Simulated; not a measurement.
# An interface of Zr on C, part 4 of 4

The task, for C: find the bulk's equilibrium cell, relax bulk Zr, strain Zr to the base's plane, then build the interface, and read its line-up and energy.

DFT PBE, scalar-relativistic, plane waves, PAW. The steps go on from the part before.

## (15) The interface relaxed

The input, input.yaml:

```yaml
crystal:
  lattice:
    - [5.0508265507, 0.0, 0.0]
    - [0.0, 6.1859739142, 0.0]
    - [0.0, 0.0, 13.5363970296]
  atoms:
    - { symbol: C, position: [-0.25, 0.8333333333, 0.0369374509] }
    - { symbol: C, position: [0.25, 0.8333333333, 0.0369374509] }
    - { symbol: C, position: [0.25, 1.0833333333, 0.0369374509] }
    - { symbol: C, position: [-0.25, 1.0833333333, 0.0369374509] }
    - { symbol: C, position: [-0.5, 1.1666666667, 0.0907940285] }
    - { symbol: C, position: [0.0, 1.1666666667, 0.0907940285] }
    - { symbol: C, position: [0.0, 1.4166666667, 0.0907940285] }
    - { symbol: C, position: [-0.5, 1.4166666667, 0.0907940285] }
    - { symbol: C, position: [-0.75, 1.5, 0.1446506061] }
    - { symbol: C, position: [-0.25, 1.5, 0.1446506061] }
    - { symbol: C, position: [-0.25, 1.75, 0.1446506061] }
    - { symbol: C, position: [-0.75, 1.75, 0.1446506061] }
    - { symbol: C, position: [-1.0, 1.8333333333, 0.1985071837] }
    - { symbol: C, position: [-0.5, 1.8333333333, 0.1985071837] }
    - { symbol: C, position: [-0.5, 2.0833333333, 0.1985071837] }
    - { symbol: C, position: [-1.0, 2.0833333333, 0.1985071837] }
    - { symbol: C, position: [-1.25, 2.1666666667, 0.2523637613] }
    - { symbol: C, position: [-0.75, 2.1666666667, 0.2523637613] }
    - { symbol: C, position: [-0.75, 2.4166666667, 0.2523637613] }
    - { symbol: C, position: [-1.25, 2.4166666667, 0.2523637613] }
    - { symbol: C, position: [-1.5, 2.5, 0.3062203389] }
    - { symbol: C, position: [-1.0, 2.5, 0.3062203389] }
    - { symbol: C, position: [-1.0, 2.75, 0.3062203389] }
    - { symbol: C, position: [-1.5, 2.75, 0.3062203389] }
    - { symbol: C, position: [-1.75, 2.8333333333, 0.3600769165] }
    - { symbol: C, position: [-1.25, 2.8333333333, 0.3600769165] }
    - { symbol: C, position: [-1.25, 3.0833333333, 0.3600769165] }
    - { symbol: C, position: [-1.75, 3.0833333333, 0.3600769165] }
    - { symbol: C, position: [-2.0, 3.1666666667, 0.4139334941] }
    - { symbol: C, position: [-1.5, 3.1666666667, 0.4139334941] }
    - { symbol: C, position: [-1.5, 3.4166666667, 0.4139334941] }
    - { symbol: C, position: [-2.0, 3.4166666667, 0.4139334941] }
    - { symbol: C, position: [-2.25, 3.5, 0.4677900717] }
    - { symbol: C, position: [-1.75, 3.5, 0.4677900717] }
    - { symbol: C, position: [-1.75, 3.75, 0.4677900717] }
    - { symbol: C, position: [-2.25, 3.75, 0.4677900717] }
    - { symbol: C, position: [-2.5, 3.8333333333, 0.5216466493] }
    - { symbol: C, position: [-2.0, 3.8333333333, 0.5216466493] }
    - { symbol: C, position: [-2.0, 4.0833333333, 0.5216466493] }
    - { symbol: C, position: [-2.5, 4.0833333333, 0.5216466493] }
    - { symbol: Zr, position: [-2.5, 4.0833333333, 0.7122438957] }
    - { symbol: Zr, position: [-2.5, 4.5833333333, 0.7122438957] }
    - { symbol: Zr, position: [-2.0, 4.3333333379, 0.7964453137] }
    - { symbol: Zr, position: [-2.0, 4.8333333379, 0.7964453137] }
    - { symbol: Zr, position: [-2.5, 4.3333333362, 0.9261410683] }
    - { symbol: Zr, position: [-2.5, 4.8333333362, 0.9261410683] }
    - { symbol: Zr, position: [-2.0, 4.5833333408, 1.0103424862] }
    - { symbol: Zr, position: [-2.0, 5.0833333408, 1.0103424862] }
basis:
  ecutwfc: 420
kpoints:
  mp_grid: { grid: [7, 6, 2] }
hamiltonian:
  xc: pbe
scf:
  occupations: { method: gaussian, width: 0.1 }
output:
  forces: true
  stress: true
  eigenvalues: true
  populations: true
  write_density: true
  write_potential: true
  elf: true
  volumetric_format: npy
relax:
  adjacent_minimum: "off"
  f_tol: 0.02
  max_steps: 70
  cell: { fix: [a, b, gamma, alpha, beta], stress_tol: 0.15 }
```

Launch:

```bash
$ dft run input.yaml --threads 8 --pin off --max-ram 28672MiB --backend cpu --events-out ev --progress --plain --runs-dir out
```

The program printed:

```text
Warning: RAYON_NUM_THREADS=8 ignored (pool sized by the plan → 8); use --threads N
Engine: dft, x86_64-unknown-linux-gnu
Pseudopotentials: kind: paw
Pseudopotential: C, paw, valence charge 4, recommended cutoff 420 eV (normal), C.paw
Pseudopotential: Zr, paw, valence charge 12, recommended cutoff 420 eV (normal), Zr.paw
Functional definition: PBE
  parameter kappa = 0.804
  parameter beta = 0.06672455060314922
  exchange = pbe_x(kappa = kappa, mu = beta*pi^2/3)
  correlation = pbe_c(beta = beta)
Crystal: 48 atoms, lattice volume = 422.935 Å³
Basis set: ecut = 420 eV, 8281 PW (Γ), exchange–correlation on 72×90×192 points (8 copies of the dense FFT grid, shifted against one another)
Bands: 176, of which v1, the nominal top of the filled ones, is band 128 counted from 1 (127 counted from 0)
Symmetry: 2 space group operations
Space group: Pm (ITA 6), of the structure as read, at distance tolerance 7.5e-5 Å
k-points: 32 of 84 (time reversal used)
Non-local potential: C, projectors of the file, l = 0: 2, l = 1: 2, l = 2: 1
Non-local potential: Zr, projectors of the file, l = 0: 3, l = 1: 2, l = 2: 2, l = 3: 2
PAW form: soft (Blöchl's): semilocal exchange-correlation on the pseudo side does not see the compensation charge
PAW one-centre angular grid: C, 110 points (default); XC on 64 Gauss nodes
PAW one-centre angular grid: Zr, 590 points (default); XC on 64 Gauss nodes
Initial density: superposition of atomic densities (neutral atoms: chi_scale 0, normalization atom), corrected by the library's trained network
Initial wavefunctions: pseudopotential atomic-orbital guess
Functional: x = pbe(κ = 0.804, μ = 0.2195149727645171), c = pbe(β = 0.06672455060314922)
SCF iter   1: F=—  HF=-43520.719490 eV  |F-HF|=—  |Δ(HF+E_count)|=         —  Δρ=1.93e-1  dr2=1.84e3  ethr=1.77e-3  ⟨swp⟩=7.8  Hψ=30190  notcnv=0  defer=244
preconditioner: auto → Kerker (q_TF=auto, 2.509 Å⁻¹)  [metal: Δε(μ)=0.013 eV  Ē_g=16.330 eV  σ=0.100 eV  W_gap=0.07  n_scr=110 (ndim 8)  ℏωp=27.5 eV  f_vac=0.006  D(μ)=12.74/eV (n_scr^D=84)]
SCF iter   2: F=—  HF=-43443.039835 eV  |F-HF|=—  |Δ(HF+E_count)|=    7.77e1  Δρ=6.95e-2  dr2=3.07e2  ethr=1.77e-3  ⟨swp⟩=4.0  Hψ=15147  notcnv=0  defer=1218
SCF iter   3: F=—  HF=-43427.231449 eV  |F-HF|=—  |Δ(HF+E_count)|=    1.58e1  Δρ=3.69e-2  dr2=8.91e1  ethr=1.77e-3  ⟨swp⟩=5.0  Hψ=11922  notcnv=0  defer=1251
SCF iter   4: F=—  HF=-43421.422954 eV  |F-HF|=—  |Δ(HF+E_count)|=    5.81e0  Δρ=2.72e-2  dr2=1.39e1  ethr=1.77e-3  ⟨swp⟩=4.6  Hψ=9296  notcnv=0  defer=1260
SCF iter   5: F=—  HF=-43419.937164 eV  |F-HF|=—  |Δ(HF+E_count)|=    1.49e0  Δρ=1.62e-2  dr2=1.37e1  ethr=1.77e-3  ⟨swp⟩=2.9  Hψ=7839  notcnv=0  defer=1245
SCF iter   6: F=—  HF=-43419.386145 eV  |F-HF|=—  |Δ(HF+E_count)|=   5.51e-1  Δρ=1.87e-2  dr2=6.31e0  ethr=1.77e-3  ⟨swp⟩=3.0  Hψ=5289  notcnv=0  defer=1245
SCF iter   7: F=—  HF=-43419.130523 eV  |F-HF|=—  |Δ(HF+E_count)|=   2.56e-1  Δρ=4.20e-3  dr2=8.75e-1  ethr=1.77e-3  ⟨swp⟩=1.7  Hψ=6589  notcnv=0  defer=1226
SCF iter   8: F=—  HF=-43419.046294 eV  |F-HF|=—  |Δ(HF+E_count)|=   8.42e-2  Δρ=2.50e-3  dr2=3.34e-1  ethr=3.42e-4  ⟨swp⟩=1.4  Hψ=4692  notcnv=0  defer=1226
SCF iter   9: F=—  HF=-43419.018745 eV  |F-HF|=—  |Δ(HF+E_count)|=   2.75e-2  Δρ=1.26e-3  dr2=9.97e-2  ethr=1.31e-4  ⟨swp⟩=1.7  Hψ=4571  notcnv=0  defer=1226
SCF iter  10: F=—  HF=-43419.011364 eV  |F-HF|=—  |Δ(HF+E_count)|=   7.38e-3  Δρ=6.33e-4  dr2=8.22e-3  ethr=3.89e-5  ⟨swp⟩=1.7  Hψ=6199  notcnv=0  defer=1226
SCF iter  11: F=—  HF=-43419.010850 eV  |F-HF|=—  |Δ(HF+E_count)|=   5.13e-4  Δρ=1.89e-4  dr2=1.09e-3  ethr=3.21e-6  ⟨swp⟩=2.0  Hψ=6427  notcnv=0  defer=1226
SCF iter  12: F=—  HF=-43419.010764 eV  |F-HF|=—  |Δ(HF+E_count)|=   8.65e-5  Δρ=6.02e-5  dr2=4.42e-5  ethr=4.27e-7  ⟨swp⟩=2.1  Hψ=6624  notcnv=0  defer=1226
SCF iter  13: F=—  HF=-43419.011201 eV  |F-HF|=—  |Δ(HF+E_count)|=   4.37e-4  Δρ=2.41e-5  dr2=7.93e-6  ethr=1.73e-8  ⟨swp⟩=2.2  Hψ=7606  notcnv=0  defer=1230
[... 107 lines left out ...]
    - { symbol: C, position: [0.0, 1.181520868625225, 0.09263754754767095] }
    - { symbol: C, position: [0.0, 1.4220912910479475, 0.09388736053989163] }
    - { symbol: C, position: [-0.5, 1.4148433062037145, 0.09566517159178539] }
    - { symbol: C, position: [-0.7501414062283404, 1.499901552694292, 0.14878363427730731] }
    - { symbol: C, position: [-0.24985859377165953, 1.499901552694292, 0.14878363427730731] }
    - { symbol: C, position: [-0.24341406156297105, 1.747602212493356, 0.15176527356261355] }
    - { symbol: C, position: [-0.756585938437029, 1.747602212493356, 0.15176527356261355] }
    - { symbol: C, position: [-1.0, 1.8307460304985799, 0.21173567489385905] }
    - { symbol: C, position: [-0.5, 1.8325087101290605, 0.20376753723600796] }
    - { symbol: C, position: [-0.5, 2.0799977050442577, 0.2083545172387821] }
    - { symbol: C, position: [-1.0, 2.0824524767988155, 0.2091673018428693] }
    - { symbol: C, position: [-1.2492864654286455, 2.1650910220368935, 0.26418878941223706] }
    - { symbol: C, position: [-0.7507135345713551, 2.1650910220368935, 0.26418878941223706] }
    - { symbol: C, position: [-0.7499313538851098, 2.414350010327576, 0.26505265909570663] }
    - { symbol: C, position: [-1.2500686461148907, 2.414350010327576, 0.26505265909570663] }
    - { symbol: C, position: [-1.5, 2.4973332546655693, 0.3202329291321137] }
    - { symbol: C, position: [-1.0, 2.496681521172363, 0.3213080360329816] }
    - { symbol: C, position: [-1.0, 2.7460326612614, 0.3229812205469873] }
    - { symbol: C, position: [-1.5, 2.746536197245553, 0.3189368577089381] }
    - { symbol: C, position: [-1.7479623543897207, 2.829877994195169, 0.3758802012304174] }
    - { symbol: C, position: [-1.2520376456102802, 2.829877994195169, 0.3758802012304174] }
    - { symbol: C, position: [-1.2498668988631658, 3.0785723862116368, 0.3776928510337166] }
    - { symbol: C, position: [-1.750133101136834, 3.0785723862116368, 0.3776928510337166] }
    - { symbol: C, position: [-2.0, 3.1592461138265806, 0.43712337368855175] }
    - { symbol: C, position: [-1.5, 3.164940674846067, 0.43342596505101494] }
    - { symbol: C, position: [-1.5, 3.411991868793325, 0.4361246451875952] }
    - { symbol: C, position: [-2.0, 3.410640914649081, 0.43899192761133765] }
    - { symbol: C, position: [-2.2549550416224196, 3.4965380710506992, 0.4911358823412478] }
    - { symbol: C, position: [-1.7450449583775802, 3.4965380710506992, 0.4911358823412478] }
    - { symbol: C, position: [-1.748533965866767, 3.7406506499251395, 0.4892109759417194] }
    - { symbol: C, position: [-2.251466034133233, 3.7406506499251395, 0.4892109759417194] }
    - { symbol: C, position: [-2.5, 3.8365395157343705, 0.5435938585434268] }
    - { symbol: C, position: [-2.0, 3.818523152248045, 0.5399912168847824] }
    - { symbol: C, position: [-2.0, 4.051438749379875, 0.5482027979429163] }
    - { symbol: C, position: [-2.5, 4.072807643676762, 0.5383596962653272] }
    - { symbol: Zr, position: [-2.5, 4.069951899448404, 0.7019111628821002] }
    - { symbol: Zr, position: [-2.5, 4.579035963245651, 0.6767444079587049] }
    - { symbol: Zr, position: [-2.0, 4.348077647329861, 0.6341090493587747] }
    - { symbol: Zr, position: [-2.0, 4.826554351838633, 0.714850015851162] }
    - { symbol: Zr, position: [-2.5, 4.358694823154303, 0.9113509850983953] }
    - { symbol: Zr, position: [-2.5, 4.860882540160637, 0.9171401973980082] }
    - { symbol: Zr, position: [-2.0, 4.5967358802159, 0.9219049469569688] }
    - { symbol: Zr, position: [-2.0, 5.143348946653094, 0.8794230473964759] }
--- Löwdin populations: 48 sites ---
  site symbol       q [e]
     0      C      4.1919
     1      C      4.1919
     2      C      4.2037
     3      C      4.2037
     4      C      3.9697
     5      C      3.9348
     6      C      4.1696
     7      C      4.1755
     8      C      3.9704
     9      C      3.9704
    10      C      3.9707
    11      C      3.9707
    12      C      3.9682
    13      C      3.9828
    14      C      3.9746
    15      C      3.9920
    16      C      3.9801
    17      C      3.9801
    18      C      3.9864
    19      C      3.9864
    20      C      3.9874
    21      C      3.9734
    22      C      3.9773
    23      C      3.9798
    24      C      3.9870
    25      C      3.9870
    26      C      3.9705
    27      C      3.9705
    28      C      3.9544
    29      C      3.9743
    30      C      3.9668
    31      C      3.9886
    32      C      4.1879
    33      C      4.1879
    34      C      3.9527
    35      C      3.9527
    36      C      4.1761
    37      C      4.1614
    38      C      4.2162
    39      C      4.1391
    40     Zr     11.7731
    41     Zr     11.6805
    42     Zr     11.4461
    43     Zr     11.8455
    44     Zr     11.7253
    45     Zr     11.5158
    46     Zr     11.7241
    47     Zr     11.7868
  spilling = 0.004056 (of n_electrons = 256.000000)
```

Wall time 17 min (8 threads of Intel Xeon 6975P-C (Granite Rapids), shared host); peak memory 4.3 GiB.

Step by step:

| step | E - E(step 1) (eV/cell) | largest force component (eV/Å) | pressure (GPa) | volume (Å³) |
| --- | --- | --- | --- | --- |
| 1 | 0.0000 | 99.1803 | 46.43 | 422.94 |
| 2 | -38.6838 | 44.4042 | 25.91 | 425.02 |
| 3 | -53.7718 | 29.2389 | 15.95 | 430.45 |
| 4 | -60.8923 | 14.1774 | 10.28 | 432.18 |
| 5 | -64.2152 | 5.2065 | 6.35 | 432.65 |
| 6 | -65.7488 | 2.5053 | 5.58 | 427.72 |
| 7 | -67.1078 | 3.3267 | 5.69 | 422.30 |
| 8 | -68.7131 | 3.2524 | 5.93 | 417.31 |
| 9 | -70.3166 | 1.8075 | 5.94 | 413.24 |
| 10 | -71.0801 | 0.8757 | 5.15 | 411.04 |
| 11 | -71.5771 | 0.9974 | 4.37 | 409.11 |
| 12 | -71.8999 | 0.7986 | 4.33 | 407.40 |
| 13 | -72.1100 | 0.5103 | 4.94 | 405.41 |
| 14 | -72.1848 | 0.6555 | 4.92 | 404.08 |
| 15 | -72.2614 | 0.5362 | 5.03 | 403.85 |
| 16 | -72.3068 | 0.3303 | 5.00 | 404.18 |
| 17 | -72.3442 | 0.2846 | 5.21 | 403.47 |
| 18 | -72.3646 | 0.2414 | 5.12 | 403.14 |
| 19 | -72.3151 | 0.3843 | 4.04 | 406.46 |
| 20 | -72.3941 | 0.0971 | 4.94 | 403.97 |
| 21 | -72.4093 | 0.1396 | 4.94 | 404.20 |
| 22 | -72.4296 | 0.1836 | 4.86 | 404.77 |
| 23 | -72.5109 | 0.3066 | 4.80 | 405.28 |
| 24 | -72.6671 | 0.4058 | 4.71 | 405.60 |
| 25 | -72.7935 | 0.3271 | 4.30 | 405.36 |
| 26 | -72.5632 | 1.2735 | 4.57 | 403.32 |
| 27 | -72.8220 | 0.5941 | 5.67 | 402.50 |
| 28 | -72.9081 | 0.1999 | 4.53 | 403.83 |
| 29 | -72.9016 | 0.5597 | 4.45 | 404.71 |
| 30 | -72.9360 | 0.1525 | 4.22 | 404.55 |
| 31 | -72.9468 | 0.1971 | 4.30 | 404.63 |
| 32 | -72.9531 | 0.1048 | 4.29 | 404.45 |
| 33 | -72.9562 | 0.0618 | 4.33 | 404.26 |
| 34 | -72.9576 | 0.0193 | 4.37 | 404.09 |
| 35 | -72.9112 | 0.0188 | 4.12 | 404.09 |
| 36 | -72.9138 | 0.0460 | 4.42 | 403.34 |
| 37 | -72.9132 | 0.0104 | 4.32 | 403.68 |
| 38 | -72.9114 | 0.0105 | 4.32 | 403.68 |

Step 1 is the start. Steps 35, 38 each repeat the geometry before them on a plane-wave basis chosen anew, so the energy can jump there without any move. Steps 19, 26, 29, 36 were tried and not accepted.

|  | before | after | change |
| --- | --- | --- | --- |
| a (Å) | 5.051 | 5.051 | 0.0 % |
| b (Å) | 6.186 | 6.186 | 0.0 % |
| c (Å) | 13.536 | 12.920 | -4.6 % |
| volume (Å³/atom) | 8.81 | 8.41 | -4.6 % |
| shortest distance (Å) | 1.205 | 1.445 | +19.9 % |
| space group (0.01 Å) | Pm | Pm | same |

The run keeps the 2 symmetry operations of the start, so it could not have lowered the symmetry.

Plane-averaged electrostatic potential energy of an electron across the stack, counted from the Fermi level:

(z (Å), V (eV)): (0.00, -3.65), (0.29, -7.12), (0.57, -10.31), (0.86, -11.64), (1.15, -11.65), (1.44, -11.31), (1.72, -11.23), (2.01, -11.19), (2.30, -10.94), (2.58, -11.17), (2.87, -11.34), (3.16, -11.47), (3.45, -11.63), (3.73, -11.57), (4.02, -11.60), (4.31, -11.62), (4.59, -11.58), (4.88, -11.42), (5.17, -10.79), (5.46, -11.00), (5.74, -11.75), (6.03, -12.06), (6.32, -11.96), (6.60, -11.97), (6.89, -11.12), (7.18, -8.76), (7.46, -5.10), (7.75, -4.54), (8.04, -7.47), (8.33, -11.53), (8.61, -15.08), (8.90, -16.26), (9.19, -14.40), (9.47, -9.93), (9.76, -4.69), (10.05, -0.99), (10.34, 0.02), (10.62, -1.55), (10.91, -5.63), (11.20, -11.69), (11.48, -17.47), (11.77, -19.42), (12.06, -16.50), (12.35, -10.54), (12.63, -4.90)

Density in a lattice plane of the grid's cell (edges 6.19 and 12.92 Å, at 0.000 of the third edge), which holds C and Zr.

Ten even steps from '0' (0.09 e/Å³) to '9' (4.02 e/Å³):
```
012000597100
199500698100
189400021000
000000000000
000000000695
000121001887
000699100131
121497000111
442000000344
232001000221
034334200000
023123200000
000002322320
000002333420
121000000342
442000000243
022111100110
024444300000
012112100121
000000010010
```
Columns run along the first of these edges and rows up along the second, over one cell in 12 and 20 even steps from the bottom left corner. Atoms in the plane (fractional): C at (0.18, 0.09), C at (0.42, 0.09), C at (0.83, 0.21), C at (0.08, 0.21), C at (0.50, 0.32), C at (0.75, 0.32), C at (0.16, 0.44), C at (0.41, 0.44), C at (0.82, 0.54), C at (0.05, 0.55), Zr at (0.35, 0.63), Zr at (0.83, 0.71), Zr at (0.60, 0.92), Zr at (0.14, 0.88).

ELF in the same plane.

Ten even steps from '0' (0.02) to '9' (0.89):
```
035111868210
574821848422
487711263144
123024320121
255212422888
242364124828
131838511462
795789216996
528110004509
798445401657
250980510110
175778821210
011028588361
010026298372
756103313987
905100002509
499545500343
050890520132
045688941697
011026331363
```
Columns run along the first of these edges and rows up along the second, over one cell in 12 and 20 even steps from the bottom left corner. Atoms in the plane (fractional): C at (0.18, 0.09), C at (0.42, 0.09), C at (0.83, 0.21), C at (0.08, 0.21), C at (0.50, 0.32), C at (0.75, 0.32), C at (0.16, 0.44), C at (0.41, 0.44), C at (0.82, 0.54), C at (0.05, 0.55), Zr at (0.35, 0.63), Zr at (0.83, 0.71), Zr at (0.60, 0.92), Zr at (0.14, 0.88).

Both are smooth fields of the valence electrons: close to the nuclei they are not physical.

Maxima of ELF outside the ion cores: 0.94 on the C–C line, 0.7 Å from C; 0.92 on the C–Zr line, 0.8 Å from C; 0.92 beside C, off the lines to its neighbours, 0.9 Å from C.

The plane's vectors are held, so a pressure remains.

## (16) What the interface gives

| quantity | value |
| --- | --- |
| distance across the interface (one of the two) | 1.11 Å |
| slope of the mean potential in base and film | -0.077, +0.150 eV/Å |
| excess energy, both interfaces | 5.58 J/m² |

## (17) Summary of results

What follows sums up all 4 parts. Changes of volume or cell count from the first structure of part 1.

| quantity | value |
| --- | --- |
| bulk: relaxed cell (conventional) | a = 3.571 Å, b = 3.571 Å, c = 3.571 Å, α = 90.00°, β = 90.00°, γ = 90.00° |
| bulk: space group (0.01 Å) | Fd-3m (No. 227) |
| bulk: volume | 5.69 Å³/atom |
| strain of the film in the plane (xx, yy) | -2.2 %, -4.4 % |
| strain energy of the film | 26 meV/atom |
| excess energy, both interfaces (shift (0, 0)) | 5.58 J/m² |

What this shows: The bulk's volume hardly moved (+0.4 %). Measured lattice constant a of C: 3.567 Å (powder; quoted in “Characterization of the Materials Synthesized by High Pressure-High Temperature Treatment of a Polymer Derived t-BC2N Ceramic”, 2011, pmc:5448883). This calculation gives 3.571 Å (+0.1 %). That is the cell relaxed with PBE, without thermal expansion or zero-point motion. The running mean of the potential is not flat in the middle of the layers, so no offset or barrier is read from so thin a stack. Against the base's bulk and the strained film's bulk the cell costs 5.58 J/m² for its two interfaces.
